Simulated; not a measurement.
# TiSi: a test of stability by relaxation, part 2 of 2

The task, for TiSi: disturb the structure and relax it again.

DFT r2SCAN, scalar-relativistic, plane waves, PAW. Earlier steps stand in the parts before.

## Step 5: Relaxation of the disturbed structure

File input.yaml:

```yaml
crystal:
  lattice:
    - [3.6644054314, -0.0118370024, -0.0654955868]
    - [-0.0248571459, 7.6028845075, -0.0864188238]
    - [-0.0752726198, -0.0472959357, 4.1571414712]
  atoms:
    - { symbol: Ti, position: [-0.000773869, 0.4981039453, 0.050715746] }
    - { symbol: Ti, position: [0.4971348258, 0.5009389094, 0.5500081859] }
    - { symbol: Ti, position: [0.4982507944, -0.001477275, 0.5584755082] }
    - { symbol: Ti, position: [-0.0049775825, 0.0005047653, 0.0451603591] }
    - { symbol: Si, position: [-0.0024495599, 0.7541910855, 0.5476963315] }
    - { symbol: Si, position: [0.0031156166, 0.2517070407, 0.5477600121] }
    - { symbol: Si, position: [0.5062631706, 0.2470607777, 0.0482150318] }
    - { symbol: Si, position: [0.503436604, 0.7489707511, 0.0579688256] }
basis:
  ecutwfc: 500
kpoints:
  mp_grid: { grid: [10, 6, 8] }
hamiltonian:
  xc: r2scan
scf:
  occupations: { method: gaussian, width: 0.15 }
output:
  forces: true
  stress: true
  eigenvalues: true
relax:
  adjacent_minimum: "off"
  f_tol: 0.01
  max_steps: 80
```

Launch:

```
$ dft run input.yaml --threads 2 --pin off --max-ram 5120MiB --backend cpu --events-out ev --progress --plain --runs-dir out
```

Standard output, shortened:

```text
Warning: output.stress: scf.convergence.dr2_threshold = 1e-7 eV (the SCF's general default) is looser than the 8e-10 eV advised for a printed stress (1e-10 eV for each atom of the cell: 8). What an SCF threshold leaves in a stress goes as its square root, and in the free energy as the [...]
Warning: RAYON_NUM_THREADS=2 ignored (pool sized by the plan → 2); use --threads N
[...]
Pseudopotentials: kind: paw
Pseudopotential: Ti, paw, valence charge 12, recommended cutoff 500 eV (meta_gga), Ti.paw
Pseudopotential: Si, paw, valence charge 4, recommended cutoff 500 eV (meta_gga), Si.paw
Functional definition: r2SCAN
[...]
Crystal: 8 atoms, lattice volume = 115.764 Å³
Basis set: ecut = 500 eV, 2949 PW (Γ), exchange–correlation on 108×240×128 points (64 copies of the dense FFT grid, shifted against one another)
Bands: 40, of which v1, the nominal top of the filled ones, is band 32 counted from 1 (31 counted from 0)
Symmetry: 1 space group operations
Space group: P1 (ITA 1), of the structure as read, at distance tolerance 4.9e-5 Å
[...]
  atom   8  Si     0.00069094     0.00021469    -0.00165798
[...]
--- Stress (GPa, compression-positive) ---
       -0.976311       0.910248       3.234955
        0.910247      -0.377272       0.396294
        3.234967       0.396295      -0.597640
  P = ⅓ Tr σ = -0.6504 GPa (-6.504 kbar)
--- Band table (eV; the first three rows and the last of 244) ---
[...]
--- Relaxed structure (4 steps of the walk, 4 accepted, 0 SCFs on fresh bases) ---
  F+E_penalty+E_count = -12578.01620281 eV   max|allowed force component| = 3.249e-3 eV/Å
  atoms:
    - { symbol: Ti, position: [-4.948538963071478e-5, 0.5000055516528422, 0.05085313601051379] }
    - { symbol: Ti, position: [0.49995070622159354, 0.5000283290428391, 0.5508352731333317] }
    - { symbol: Ti, position: [0.50000856036627, 4.688780405678536e-6, 0.5507300982126998] }
    - { symbol: Ti, position: [3.780211568795875e-5, -2.870320504032482e-5, 0.05080825189508516] }
    - { symbol: Si, position: [4.095492866082982e-5, 0.750010428274693, 0.5504999774566964] }
    - { symbol: Si, position: [3.247501351882551e-5, 0.2499892662916783, 0.550879135138394] }
    - { symbol: Si, position: [0.5000215314164216, 0.2500001665269016, 0.05049445347229997] }
    - { symbol: Si, position: [0.4999574553274784, 0.7499902726356806, 0.05089967488097939] }
```

Run time: 6.7 min. Hardware: 2 threads of Oxide Virtual Turin-like (Zen 5), shared host; peak memory 1.4 GiB.

Step by step:

```csv
step,E - E(step 1) (eV/cell),largest force component (eV/Å)
1,0.0000,0.4484
2,-0.0289,0.1718
3,-0.0329,0.0033
4,-0.0329,0.0032
```

Step 1 is the start.

## Step 6: The disturbance

Atom 2 moved 0.30 Å. Displacements in the unstrained cell, with the mean shift removed:

```tsv
atom	ux (Å)	uy (Å)	uz (Å)
Ti1	0.027	0.025	-0.005
Ti2	-0.192	-0.175	0.035
Ti3	0.027	0.025	-0.005
Ti4	0.027	0.025	-0.005
Si5	0.027	0.025	-0.005
Si6	0.027	0.025	-0.005
Si7	0.027	0.025	-0.005
Si8	0.027	0.025	-0.005
```

## Step 7: Single point of the disturbed structure

File input.yaml:

```yaml
crystal:
  lattice:
    - [3.6264976859, 0.0, 0.0]
    - [0.0, 7.6154738009, 0.0]
    - [0.0, 0.0, 4.1678530543]
  atoms:
    - { symbol: Ti, position: [0.0075721245, 0.5032870122, 0.0495366581] }
    - { symbol: Ti, position: [0.4469951283, 0.4769909147, 0.5592433937] }
    - { symbol: Ti, position: [0.5075721245, 0.0032870122, 0.5495366581] }
    - { symbol: Ti, position: [0.0075721245, 0.0032870122, 0.0495366581] }
    - { symbol: Si, position: [0.0075721245, 0.7532870122, 0.5495366581] }
    - { symbol: Si, position: [0.0075721245, 0.2532870122, 0.5495366581] }
    - { symbol: Si, position: [0.5075721245, 0.2532870122, 0.0495366581] }
    - { symbol: Si, position: [0.5075721245, 0.7532870122, 0.0495366581] }
basis:
  ecutwfc: 500
kpoints:
  mp_grid: { grid: [10, 6, 8] }
hamiltonian:
  xc: r2scan
scf:
  occupations: { method: gaussian, width: 0.15 }
output:
  forces: true
  stress: true
  eigenvalues: true
```

Launch:

```
$ dft run input.yaml --threads 2 --pin off --max-ram 5120MiB --backend cpu --events-out ev --progress --plain --runs-dir out
```

Standard output, shortened:

```text
Warning: RAYON_NUM_THREADS=2 ignored (pool sized by the plan → 2); use --threads N
[...]
Pseudopotentials: kind: paw
Pseudopotential: Ti, paw, valence charge 12, recommended cutoff 500 eV (meta_gga), Ti.paw
Pseudopotential: Si, paw, valence charge 4, recommended cutoff 500 eV (meta_gga), Si.paw
Functional definition: r2SCAN
[...]
Crystal: 8 atoms, lattice volume = 115.106 Å³
Basis set: ecut = 500 eV, 2933 PW (Γ), exchange–correlation on 108×240×128 points (64 copies of the dense FFT grid, shifted against one another)
Bands: 40, of which v1, the nominal top of the filled ones, is band 32 counted from 1 (31 counted from 0)
Symmetry: 1 space group operations
Space group: P1 (ITA 1), of the structure as read, at distance tolerance 4.9e-5 Å
k-points: 244 of 480 (time reversal used)
[...]
SCF converged after 10 iterations
Free energy (F): -12577.533095 eV
[...]
E sigma→0 (E₀):  -12577.508656 eV
Entropy (-TS):   -0.048877 eV (-6.110 meV/atom)
Fermi energy:    13.703879 eV
[...]
--- Forces (eV/Å), atoms counted from 1 ---
  atom   1  Ti    -1.07763645    -0.37351102     0.29960330
  atom   2  Ti     2.78983751     2.38360893    -0.36667731
  atom   3  Ti    -0.04027449     0.63225894    -0.01346152
  atom   4  Ti    -0.01014314    -0.62954610     0.02381197
  atom   5  Si    -0.28313895    -0.36967383     0.00216991
  atom   6  Si    -1.26003285    -1.23571333    -0.05299832
  atom   7  Si    -0.03597441    -0.29035290     0.11472952
  atom   8  Si    -0.08259814    -0.11720445    -0.00714750
[...]
--- Stress (GPa, compression-positive) ---
        2.948829       2.000183      -0.061190
        2.000184       2.067225      -0.072524
       -0.061193      -0.072524       1.375398
  P = ⅓ Tr σ = 2.1305 GPa (21.305 kbar)
--- Band table (eV; the first three rows and the last of 244) ---
[...]
```

It took 98 s on 2 threads of Oxide Virtual Turin-like (Zen 5), shared host; peak memory 1.4 GiB.

## Step 8: What came out

This closing draws on all 2 parts.

```
                                                                           quantity                                   value
                  cost of the disturbance (test of stability by relaxation, step 3)                           10.3 meV/atom
end of the relaxation, from the reference (test of stability by relaxation, step 3)                           +6.1 meV/atom
                        final space group (test of stability by relaxation, step 3)  P-1 (tolerance 0.05 Å; reference Cmmm)
```

What this shows: Test of stability by relaxation, step 3: it ends 6.1 meV/atom above the reference, since the strained cell was held fixed.
